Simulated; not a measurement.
**CH7InSi: single points with varied inputs**

How do the results and run time of CH7InSi respond when the settings are drawn wide?

Program: an electronic-structure code, Gaussian basis. Level of theory: the settings change from run to run. These are calculated values, not measurements.

### 1 The relaxed structure

An earlier PBE0-D4 in a triple-zeta def2 set relaxation fixed the geometry. In takes a core potential in def2 sets; no spin-orbit term is included.

10 atoms, charge 0, spin multiplicity 1.

Atoms are counted from 1 here; the program's logs count them from 0.

Bond lengths: Si1–C2 1.860 Å, Si1–H4 1.490 Å, Si1–H5 1.491 Å, Si1–H6 1.491 Å, C2–In3 2.161 Å, C2–H7 1.094 Å, C2–H8 1.093 Å, In3–H9 1.726 Å, In3–H10 1.726 Å. Angles: C2–Si1–H4 113.1°, C2–Si1–H5 110.4°, C2–Si1–H6 110.4°, H4–Si1–H5 107.7°, H4–Si1–H6 107.7°, H5–Si1–H6 107.3°, Si1–C2–In3 112.9°, Si1–C2–H7 109.3°, Si1–C2–H8 109.3°, In3–C2–H7 108.3°, In3–C2–H8 108.3°, H7–C2–H8 108.6°, C2–In3–H9 119.1°, C2–In3–H10 119.1°, H9–In3–H10 121.8°.

Geometry (Å):

```mol
CH7InSi
  3D, bonds by distance, orders not assigned

 10  9  0  0  0  0  0  0  0  0999 V2000
   -1.1695    0.3967   -0.8397 Si  0  0
    0.0458   -0.8206   -0.1316 C   0  0
    1.4855    0.1007    1.1906 In  0  0
   -2.1629   -0.2334   -1.7547 H   0  0
   -0.4559    1.4572   -1.6070 H   0  0
   -1.9253    1.0725    0.2533 H   0  0
    0.5895   -1.3041   -0.9480 H   0  0
   -0.4952   -1.5874    0.4295 H   0  0
    1.1251    0.2156    2.8744 H   0  0
    2.9630    0.7027    0.5333 H   0  0
  1  2  8  0
  2  3  8  0
  1  4  8  0
  1  5  8  0
  1  6  8  0
  2  7  8  0
  2  8  8  0
  3  9  8  0
  3 10  8  0
M  END
```

### 2 SPW92/def2-mTZVP

This run has atoms shaken by 0.15 Å.

The input, in.yaml:

```yaml
crystal:
  periodic: [false, false, false]
  atoms:
    - {symbol: Si, position_ang: [-1.048728, 0.553285, -1.159944]}
    - {symbol: C, position_ang: [-0.265851, -0.876095, 0.088983]}
    - {symbol: In, position_ang: [1.313107, -0.002422, 1.272300]}
    - {symbol: H, position_ang: [-2.315945, -0.244832, -1.637971]}
    - {symbol: H, position_ang: [-0.412086, 1.560014, -1.542040]}
    - {symbol: H, position_ang: [-2.013799, 1.121364, 0.355431]}
    - {symbol: H, position_ang: [0.684660, -1.360406, -0.656499]}
    - {symbol: H, position_ang: [-0.317178, -1.670128, 0.446373]}
    - {symbol: H, position_ang: [1.033065, 0.374349, 2.899723]}
    - {symbol: H, position_ang: [3.085342, 0.639569, 0.438854]}
basis:
  gaussian: {orbitals: def2-mTZVP}
hamiltonian: {xc: {name: SPW92}}
output: {forces: true}
```

The run is started by

```console
> dft run in.yaml --threads 2 --pin off --events-out ev --progress --plain --max-ram 4352MiB
```

Output, shortened:

```text
Functional definition: SPW92
  name "SPW92"
  cite "Dirac, Proc. Camb. Phil. Soc. 26, 376 (1930) doi:10.1017/S0305004100016108"
  cite "Slater, Phys. Rev. 81, 385 (1951) doi:10.1103/PhysRev.81.385"
  cite "Perdew & Wang, Phys. Rev. B 45, 13244 (1992) doi:10.1103/PhysRevB.45.13244"
[...]
1070 factors; their error is unknown
[...]
mean field -14144.22509803 eV, -519.7906850524 hartree, gradient 4.8e-5 eV, S^2 0.000000; 0 other end points of the search recorded, 0 dependent functions left out
[...]
reference -14144.22515777 eV, -519.7906872481 hartree; 24, 24 occupied and 74, 74 virtual orbitals, 1070 factors
Total energy: -14144.22515777 eV, -519.7906872481 hartree
Atom 0 at    -1.048728     0.553285    -1.159944 Å, force    -6.864588    -8.318234     7.782499 eV/Å
Atom 1 at    -0.265851    -0.876095     0.088983 Å, force     6.223914    13.558001    -9.836782 eV/Å
Atom 2 at     1.313107    -0.002422     1.272300 Å, force     1.327522     1.032992    -0.844094 eV/Å
Atom 3 at    -2.315945    -0.244832    -1.637971 Å, force     1.067431     0.994425    -0.684102 eV/Å
Atom 4 at    -0.412086     1.560014    -1.542040 Å, force     3.930517     5.385949    -2.606836 eV/Å
Atom 5 at    -2.013799     1.121364     0.355431 Å, force     1.241295    -0.139429    -2.314028 eV/Å
Atom 6 at     0.684660    -1.360406    -0.656499 Å, force    -1.900501     1.193458     0.864241 eV/Å
Atom 7 at    -0.317178    -1.670128     0.446373 Å, force    -3.439822   -13.118817     6.309428 eV/Å
Atom 8 at     1.033065     0.374349     2.899723 Å, force     0.097723     0.047859     0.615248 eV/Å
Atom 9 at     3.085342     0.639569     0.438854 Å, force    -1.683492    -0.636205     0.714427 eV/Å
Dipole moment:    -0.016175    -0.154794    -0.345180 e Å
```

It took 1.4 s on 2 threads of Arm Neoverse V1, shared host.

Largest force 17.869 eV/Å, dipole 1.82 D.

### 3 wB97X-V/def2-SVPD

Set apart from the defaults: a grid of angular degree 47, high accuracy.

The input, in.yaml:

```yaml
crystal:
  periodic: [false, false, false]
  atoms:
    - {symbol: Si, position_ang: [-1.169534, 0.396723, -0.839704]}
    - {symbol: C, position_ang: [0.045783, -0.820573, -0.131642]}
    - {symbol: In, position_ang: [1.485457, 0.100710, 1.190581]}
    - {symbol: H, position_ang: [-2.162888, -0.233358, -1.754740]}
    - {symbol: H, position_ang: [-0.455881, 1.457179, -1.606957]}
    - {symbol: H, position_ang: [-1.925317, 1.072502, 0.253287]}
    - {symbol: H, position_ang: [0.589527, -1.304082, -0.948048]}
    - {symbol: H, position_ang: [-0.495244, -1.587443, 0.429495]}
    - {symbol: H, position_ang: [1.125107, 0.215581, 2.874407]}
    - {symbol: H, position_ang: [2.963001, 0.702750, 0.533311]}
basis:
  gaussian: {orbitals: def2-SVPD, final_grid: {core_spheres: 20, valence_spheres: 16, degree: 47}}
hamiltonian: {xc: {name: wB97X-V}}
accuracy: high
output: {forces: true}
```

The command is unchanged.

Output, shortened:

```text
Functional definition: wB97X-V
  name "wB97X-V"
  cite "Mardirossian & Head-Gordon, Phys. Chem. Chem. Phys. 16, 9904 (2014) doi:10.1039/C3CP54374A"
  cite "Becke, J. Chem. Phys. 107, 8554 (1997) doi:10.1063/1.475007"
  cite "Vydrov & Van Voorhis, J. Chem. Phys. 133, 244103 (2010) doi:10.1063/1.3521275"
[...]
      + integral(e_c_pw_opposite_spin*poly(b97_u_opposite, cos0, cos1)) + vv10(b, c)
2843 factors; integrals over basis functions are off by at most 3.4e-9 eV
646 factors; integrals over basis functions are off by at most 2.1e-9 eV
[...]
mean field -14196.29137967 eV, -521.7040856109 hartree, gradient 4.7e-8 eV, S^2 0.000000; 0 other end points of the search recorded, 0 dependent functions left out
[...]
reference -14196.29137941 eV, -521.7040856014 hartree; 24, 24 occupied and 108, 108 virtual orbitals, 2843 factors
Total energy: -14196.29137941 eV, -521.7040856014 hartree
Atom 0 at    -1.169534     0.396723    -0.839704 Å, force    -0.136190     0.099399    -0.085773 eV/Å
Atom 1 at     0.045783    -0.820573    -0.131642 Å, force     0.160249     0.210184     0.164174 eV/Å
Atom 2 at     1.485457     0.100710     1.190581 Å, force     0.044642     0.028878     0.044434 eV/Å
Atom 3 at    -2.162888    -0.233358    -1.754740 Å, force    -0.056679    -0.046895    -0.054276 eV/Å
Atom 4 at    -0.455881     1.457179    -1.606957 Å, force     0.053759     0.079514    -0.056398 eV/Å
Atom 5 at    -1.925317     1.072502     0.253287 Å, force    -0.055442     0.051096     0.081962 eV/Å
Atom 6 at     0.589527    -1.304082    -0.948048 Å, force     0.146361    -0.171783    -0.252587 eV/Å
Atom 7 at    -0.495244    -1.587443     0.429495 Å, force    -0.171396    -0.255528     0.148723 eV/Å
Atom 8 at     1.125107     0.215581     2.874407 Å, force     0.006582     0.002263     0.004969 eV/Å
Atom 9 at     2.963001     0.702750     0.533311 Å, force     0.008114     0.002872     0.004774 eV/Å
Dipole moment:     0.077169    -0.193445     0.020881 e Å
```

It took 55 s on 2 threads of Arm Neoverse V1, shared host; peak memory 0.75 GiB.

Largest force 0.342 eV/Å, dipole 1.01 D.

### 4 BLYP/ANO-RCC-VTZP

in.yaml: that of step 3 with these lines changed.

```diff
@@ -14,5 +14,4 @@
 basis:
-  gaussian: {orbitals: def2-SVPD, final_grid: {core_spheres: 20, valence_spheres: 16, degree: 47}}
-hamiltonian: {xc: {name: wB97X-V}}
-accuracy: high
+  gaussian: {orbitals: ANO-RCC-VTZP}
+hamiltonian: {xc: {name: BLYP}}
 output: {forces: true}
```

The command is unchanged.

Output, shortened:

```text
Functional definition: BLYP
  name "BLYP"
  cite "Becke, Phys. Rev. A 38, 3098 (1988) doi:10.1103/PhysRevA.38.3098"
  cite "Lee, Yang & Parr, Phys. Rev. B 37, 785 (1988) doi:10.1103/PhysRevB.37.785"
[...]
1587 factors; their error is unknown
[...]
mean field -169078.12094759 eV, -6213.5063395575 hartree, gradient 4.8e-5 eV, S^2 0.000000; 0 other end points of the search recorded, 0 dependent functions left out
[...]
reference -169078.12142105 eV, -6213.5063569566 hartree; 38, 38 occupied and 192, 192 virtual orbitals, 1587 factors
Total energy: -169078.12142105 eV, -6213.5063569566 hartree
Relativity: scalar
Atom 0 at    -1.169534     0.396723    -0.839704 Å, force    -0.245505     0.231590    -0.144773 eV/Å
Atom 1 at     0.045783    -0.820573    -0.131642 Å, force    -0.099142    -0.302336    -0.144732 eV/Å
Atom 2 at     1.485457     0.100710     1.190581 Å, force     0.241438     0.081828     0.210006 eV/Å
Atom 3 at    -2.162888    -0.233358    -1.754740 Å, force    -0.046491    -0.021189    -0.040931 eV/Å
Atom 4 at    -0.455881     1.457179    -1.606957 Å, force     0.011718     0.037372    -0.033589 eV/Å
Atom 5 at    -1.925317     1.072502     0.253287 Å, force    -0.036131     0.025009     0.027205 eV/Å
Atom 6 at     0.589527    -1.304082    -0.948048 Å, force     0.061328    -0.066959    -0.066243 eV/Å
Atom 7 at    -0.495244    -1.587443     0.429495 Å, force    -0.036574    -0.092917     0.056065 eV/Å
Atom 8 at     1.125107     0.215581     2.874407 Å, force    -0.044122     0.022243     0.218968 eV/Å
Atom 9 at     2.963001     0.702750     0.533311 Å, force     0.193479     0.085358    -0.081976 eV/Å
Dipole moment:     0.069644    -0.202020     0.013210 e Å
```

Run time: 16 s. Hardware: 2 threads of Arm Neoverse V1, shared host.

Largest force 0.367 eV/Å, dipole 1.03 D.

### 5 RPA/x2c-TZVPPall

in.yaml: that of step 4 with these lines changed.

```diff
@@ -14,4 +14,4 @@
 basis:
-  gaussian: {orbitals: ANO-RCC-VTZP}
-hamiltonian: {xc: {name: BLYP}}
-output: {forces: true}
+  gaussian: {orbitals: x2c-TZVPPall}
+hamiltonian: {xc: {name: PBE}}
+correlation: {method: rpa}
```

Same command.

Output, shortened:

```text
Functional definition: PBE
  name "PBE"
  cite "Perdew, Burke & Ernzerhof, Phys. Rev. Lett. 77, 3865 (1996) doi:10.1103/PhysRevLett.77.3865"
  parent pbe
[...]
1546 factors; integrals over basis functions are off by at most 8.3e-4 eV
[...]
mean field -169059.88423683 eV, -6212.8361527982 hartree, gradient 1.5e-6 eV, S^2 0.000000; 0 other end points of the search recorded, 0 dependent functions left out
24 core orbitals not correlated: weight in the atoms' cores, before any rotation towards them, 1.000 or more for the frozen orbitals, at most 0.000 for the correlated occupied ones
reference -168977.19222299 eV, -6209.7972773404 hartree; 14, 14 occupied and 193, 193 virtual orbitals, 1546 factors
Total energy: -169005.58495677 eV, -6210.8406910612 hartree
Relativity: scalar
```

Wall time 12 s (2 threads of Arm Neoverse V1, shared host); peak memory 0.56 GiB.

[end of part 1 of 2]
